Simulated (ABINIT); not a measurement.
# CoMo (P1) in ABINIT: single point with PBEsol

Aim: the single point of CoMo with PBEsol.

All numbers are computed with ABINIT 10.8.3 (patched build); they aren't measurements. Logs are shortened: lines on timing, memory, paths and dates and some standing lists are left out, and cuts for length are marked. The log counts tension as positive stress, the text compression.

## (1) The cell of the first run

The typed cell holds 2 atoms: a = 2.695 Å, b = 2.695 Å, c = 4.184 Å, α = 90.00°, β = 90.00°, γ = 120.00°.

The cell comes from a database or a generator and needn't be the stable form of this composition.

## (2) Single point, PBEsol, collinear spin, ferromagnetic start (atoms moved at random, drawn with an rms of 0.05 Å)

File run.abi:

```
# Pseudopotentials
pp_dirpath "./"
pseudos "Mo.GGA_PBE-JTH.xml, Co.GGA_PBE-JTH.xml"

# Structure
acell 2.6949279053 2.6949279052 4.183618 Angstrom
rprim
     1.0000000000     0.0000000000     0.0000000000
    -0.5000000000     0.8660254038     0.0000000000
     0.0000000000     0.0000000000     1.0000000000
ntypat 2
znucl 42 27
natom 2
typat 1 2
xred
     0.3382450000     0.6776870000    -0.0038200000
     0.6482480000     0.3312400000     0.4959010000
chkprim 0
chksymtnons 0
tolsym 1.0e-6

# Plane-wave basis
ecut 26.0
pawecutdg 48.0
pawxcdev 0

# k points
kptopt 1
ngkpt 11 11 7
nshiftk 1
shiftk 0.0 0.0 0.0

# Exchange and correlation
ixc -116133

# Bands and occupations
nband 21
occopt 3
tsmear 0.00183747

# Spin
nsppol 2
spinat
     0.0000000000     0.0000000000     1.0000000000
     0.0000000000     0.0000000000     2.0000000000

# SCF cycle
nstep 100
tolvrs 1.0e-9

# Output
iomode 3
prtwf 0
prteig 0
prtebands 0
enunit 2
prtden 1
prtvha 1
prtvclmb 1
prtpot 1
```

Potentials or basis: JTH PAW PBE v2.0.

Command:

```console
abinit run.abi > log 2>&1
```

run.abo:

```text
.Version 10.8.3 of ABINIT
 Symmetries : space group P1 (#  1); Bravais aP (primitive triclinic)
================================================================================
 Values of the parameters that define the memory need of the present run
     intxc =       0    ionmov =       0      iscf =      17    lmnmax =      18
     lnmax =       6     mgfft =      40  mpssoang =       3    mqgrid =    3001
     natom =       2  nloc_mem =       2    nspden =       2   nspinor =       1
    nsppol =       2      nsym =       1    n1xccc =       1    ntypat =       2
    occopt =       3   xclevel =       2
       mpw =        1134          nfft =       23040          nkpt =         424
 PAW method is used; the additional fine FFT grid is defined by:
   mgfftf=        50    nfftf =     51200
================================================================================
================================================================================

--------------------------------------------------------------------------------
------------- Echo of variables that govern the present computation ------------
--------------------------------------------------------------------------------
 -outvars: echo values of preprocessed input variables --------
            acell      5.0926756701E+00  5.0926756699E+00  7.9058922354E+00 Bohr
              amu      9.59400000E+01  5.89332000E+01
          chkprim           0
      chksymtnons           0
             ecut      2.60000000E+01 Hartree
           enunit           2
                       outvar_i_n : Printing only first  50 k-points.
              ixc     -116133
                       outvar_i_n : Printing only first  50 k-points.
         kptrlatt       11    0    0      0   11    0      0    0    7
          kptrlen      5.53412456E+01
            natom           2
            nband          21
            ngfft          24      24      40
          ngfftdg          32      32      50
             nkpt         424
           nspden           2
           nsppol           2
            nstep         100
             nsym           1
           ntypat           2
                       prtocc : prtvol=0, do not print more k-points.
                       1.000000  1.000000  1.000000  1.000000  1.000000  1.000000
                       1.000000  1.000000  1.000000  1.000000  1.000000  1.000000
                       1.000000  1.000000  1.000000  1.000000  0.000000  0.000000
                       0.000000  0.000000  0.000000
                       1.000000  1.000000  1.000000  1.000000  1.000000  1.000000
                       1.000000  1.000000  1.000000  1.000000  1.000000  1.000000
                       1.000000  1.000000  1.000000  1.000000  0.000000  0.000000
                       0.000000  0.000000  0.000000
                       1.000000  1.000000  1.000000  1.000000  1.000000  1.000000
                       1.000000  1.000000  1.000000  1.000000  1.000000  1.000000
                       1.000000  1.000000  1.000000  1.000000  0.000000  0.000000
                       0.000000  0.000000  0.000000
                       1.000000  1.000000  1.000000  1.000000  1.000000  1.000000
                       1.000000  1.000000  1.000000  1.000000  1.000000  1.000000
                       1.000000  1.000000  1.000000  1.000000  0.000000  0.000000
                       0.000000  0.000000  0.000000
                       1.000000  1.000000  1.000000  1.000000  1.000000  1.000000
[... 168 lines left out ...]
                       1.000000  1.000000  1.000000  1.000000  1.000000  1.000000
                       1.000000  1.000000  1.000000  1.000000  0.000000  0.000000
                       0.000000  0.000000  0.000000
                       1.000000  1.000000  1.000000  1.000000  1.000000  1.000000
                       1.000000  1.000000  1.000000  1.000000  1.000000  1.000000
                       1.000000  1.000000  1.000000  1.000000  0.000000  0.000000
                       0.000000  0.000000  0.000000
                       1.000000  1.000000  1.000000  1.000000  1.000000  1.000000
                       1.000000  1.000000  1.000000  1.000000  1.000000  1.000000
                       1.000000  1.000000  1.000000  1.000000  0.000000  0.000000
                       0.000000  0.000000  0.000000
                       1.000000  1.000000  1.000000  1.000000  1.000000  1.000000
                       1.000000  1.000000  1.000000  1.000000  1.000000  1.000000
                       1.000000  1.000000  1.000000  1.000000  0.000000  0.000000
                       0.000000  0.000000  0.000000
                       prtocc : prtvol=0, do not print more k-points.
           occopt           3
        pawecutdg      4.80000000E+01 Hartree
         pawxcdev           0
        prtebands           0
           prteig           0
           prtpot           1
         prtvclmb           1
           prtvha           1
            prtwf           0
            rprim      1.0000000000E+00  0.0000000000E+00  0.0000000000E+00
                      -5.0000000000E-01  8.6602540380E-01  0.0000000000E+00
                       0.0000000000E+00  0.0000000000E+00  1.0000000000E+00
          spgroup           1
[... 164 lines left out ...]

 ----iterations are completed or convergence reached----

 Mean square residual over all n,k,spin=   38.628E-12; max=  13.989E-08
 reduced coordinates (array xred) for    2 atoms
       0.338245000000      0.677687000000     -0.003820000000
       0.648248000000      0.331240000000      0.495901000000
 rms dE/dt=  9.2413E-03; max dE/dt=  1.5904E-02; dE/dt below (all hartree)
    1       0.015903573164      0.001613053430      0.001088963960
    2      -0.015878152676     -0.001790230150     -0.000613015038

 cartesian coordinates (angstrom) at end:
    1     -0.00161291431744     1.58163744332147    -0.01598142076000
    2      1.30064766509569     0.77307309528706     2.07466034981800

 cartesian forces (hartree/bohr) at end:
    1     -0.00312033672468    -0.00218735324942    -0.00010763990624
    2      0.00312033672468     0.00218735324942     0.00010763990624
 frms,max,avg= 2.2009545E-03 3.1203367E-03  -2.496E-06  1.865E-05 -3.010E-05 h/b

 cartesian forces (eV/Angstrom) at end:
    1     -0.16045416571431    -0.11247822646259    -0.00553506652562
    2      0.16045416571431     0.11247822646259     0.00553506652562
 frms,max,avg= 1.1317763E-01 1.6045417E-01  -1.283E-04  9.588E-04 -1.548E-03 e/A
 length scales=  5.092675670083  5.092675669894  7.905892235418 bohr
              =  2.694927905300  2.694927905200  4.183618000000 angstroms
 Fermi (or HOMO) energy (hartree) =   0.49761   Average Vxc (hartree)=  -0.47253
 Magnetization (Bohr magneton)=  1.48254394E-04
 Total spin up =  1.55000741E+01   Total spin down =  1.54999259E+01
 Eigenvalues (hartree) for nkpt= 424  k points, SPIN UP:
 kpt#   1, nband= 21, wtk=  0.00118, kpt=  0.0000  0.0000  0.0000 (reduced coord)
  -2.97523   -1.73476   -1.63535   -1.62699   -1.62621   -0.78496   -0.75118   -0.75116
   0.21276    0.32208    0.44614    0.44735    0.45295    0.46104    0.46634    0.48135
   0.48297    0.54981    0.60207    0.60774    0.87623
      occupation numbers for kpt#   1
   1.00000    1.00000    1.00000    1.00000    1.00000    1.00000    1.00000    1.00000
   1.00000    1.00000    1.00000    1.00000    1.00000    1.00000    1.00000    0.99986
   0.99965    0.00000    0.00000    0.00000    0.00000
 prteigrs : prtvol=0 or 1, do not print more k-points.

 Eigenvalues (hartree) for nkpt= 424  k points, SPIN DOWN:
 kpt#   1, nband= 21, wtk=  0.00118, kpt=  0.0000  0.0000  0.0000 (reduced coord)
  -2.97523   -1.73476   -1.63535   -1.62698   -1.62621   -0.78496   -0.75118   -0.75116
   0.21276    0.32209    0.44615    0.44735    0.45296    0.46104    0.46635    0.48135
   0.48297    0.54981    0.60207    0.60774    0.87623
      occupation numbers for kpt#   1
   1.00000    1.00000    1.00000    1.00000    1.00000    1.00000    1.00000    1.00000
   1.00000    1.00000    1.00000    1.00000    1.00000    1.00000    1.00000    0.99986
   0.99965    0.00000    0.00000    0.00000    0.00000
 prteigrs : prtvol=0 or 1, do not print more k-points.

 Fermi (or HOMO) energy (eV) =  13.54065   Average Vxc (eV)= -12.85825
 Eigenvalues (   eV  ) for nkpt= 424  k points, SPIN UP:
 kpt#   1, nband= 21, wtk=  0.00118, kpt=  0.0000  0.0000  0.0000 (reduced coord)
 -80.96020  -47.20535  -44.50016  -44.27265  -44.25153  -21.35980  -20.44068  -20.44011
   5.78960    8.76437   12.14018   12.17296   12.32544   12.54550   12.68985   13.09811
  13.14222   14.96122   16.38327   16.53754   23.84353
 prteigrs : prtvol=0 or 1, do not print more k-points.

 Eigenvalues (   eV  ) for nkpt= 424  k points, SPIN DOWN:
 kpt#   1, nband= 21, wtk=  0.00118, kpt=  0.0000  0.0000  0.0000 (reduced coord)
 -80.96001  -47.20535  -44.50003  -44.27244  -44.25133  -21.35981  -20.44069  -20.44011
   5.78961    8.76440   12.14034   12.17312   12.32554   12.54561   12.68996   13.09812
  13.14225   14.96122   16.38328   16.53756   23.84356
 prteigrs : prtvol=0 or 1, do not print more k-points.

--- !EnergyTerms
iteration_state     : {dtset: 1, }
comment             : Components of total free energy in Hartree
kinetic             :  2.15447296977799E+01
hartree             :  4.84428041765575E+01
xc                  : -6.99484918294751E+00
Ewald energy        : -1.56085500879987E+02
psp_core            :  7.47674385598288E+00
local_psp           : -1.63541842709283E+02
PAW spherical_terms :  3.40134416124925E+01
internal            : -2.15144473429405E+02
'-kT*entropy'       : -7.58210369283980E-04
total_energy        : -2.15145231639774E+02
total_energy_eV     : -5.85439999713095E+03
...

--- !EnergyTermsDC
iteration_state     : {dtset: 1, }
comment             : '"Double-counting" decomposition of free energy'
band_energy         : -1.76783225699973E+01
Ewald energy        : -1.56085500879987E+02
psp_core            :  7.47674385598288E+00
xc_dc               : -4.62902965140285E+01
PAW spherical_terms : -2.56709604374526E+00
internal            : -2.15144472151775E+02
'-kT*entropy'       : -7.58210369283980E-04
total_energy_dc     : -2.15145230362145E+02
total_energy_dc_eV  : -5.85439996236487E+03
...

--- !EnergyTermsWithPAWCore
iteration_state     : {dtset: 1, }
comment             : 'Components of total free energy, including PAW core contributions'
Total energy        : -5.43909066126665E+03
Total energy DC     : -5.43909065998902E+03
Total energy (eV)   : -1.48005196810635E+05
Total energy DC (eV): -1.48005196775869E+05
...

 Cartesian components of stress tensor (hartree/bohr^3)
  sigma(1 1)=  2.64392351E-04  sigma(3 2)= -3.03440486E-07
  sigma(2 2)=  2.32790567E-04  sigma(3 1)= -3.77311763E-08
  sigma(3 3)=  2.18289208E-04  sigma(2 1)=  2.56332683E-05

-Cartesian components of stress tensor (GPa)         [Pressure= -7.0166E+00 GPa]
- sigma(1 1)=  7.77869152E+00  sigma(3 2)= -8.92752732E-03
- sigma(2 2)=  6.84893494E+00  sigma(3 1)= -1.11008953E-03
- sigma(3 3)=  6.42229024E+00  sigma(2 1)=  7.54156792E-01

== END DATASET(S) ==============================================================
================================================================================

 -outvars: echo values of variables after computation  --------
            acell      5.0926756701E+00  5.0926756699E+00  7.9058922354E+00 Bohr
           etotal     -2.1514523036E+02
            fcart     -3.1203367247E-03 -2.1873532494E-03 -1.0763990624E-04
                       3.1203367247E-03  2.1873532494E-03  1.0763990624E-04
            rprim      1.0000000000E+00  0.0000000000E+00  0.0000000000E+00
                      -5.0000000000E-01  8.6602540380E-01  0.0000000000E+00
                       0.0000000000E+00  0.0000000000E+00  1.0000000000E+00
           strten      2.6439235075E-04  2.3279056704E-04  2.1828920826E-04
                      -3.0344048612E-07 -3.7731176303E-08  2.5633268335E-05
           xangst     -1.6129143174E-03  1.5816374433E+00 -1.5981420760E-02
                       1.3006476651E+00  7.7307309529E-01  2.0746603498E+00
             xred      3.3824500000E-01  6.7768700000E-01 -3.8200000000E-03
                       6.4824800000E-01  3.3124000000E-01  4.9590100000E-01
 Calculation completed.
```

It took 34 min on 1 thread of Intel Xeon Platinum 8488C (Sapphire Rapids), shared host; peak memory 0.58 GiB.

Results:

```yaml
Free_energy: -5854.4000 eV
Pressure: -7.0 GPa
Largest_force: 0.196 eV/Å
Band_gap_on_the_k_mesh: none (metal or under the smearing width)
Net_moment: 0.00 μB per cell
Valence_electrons_inside_the_program's_atomic_spheres: Mo 11.35; Co 15.55
```

Forces in eV/Å, atoms in the order of the input:
```
Mo  -0.160 -0.112 -0.006
Co   0.160  0.112  0.006
```

Caveat: the starting moments collapsed, and a magnetic state may lie lower; small starting moments can end in a higher magnetic state in this program; the PAW data sets were made with another functional, which shifts forces and pressure a little.
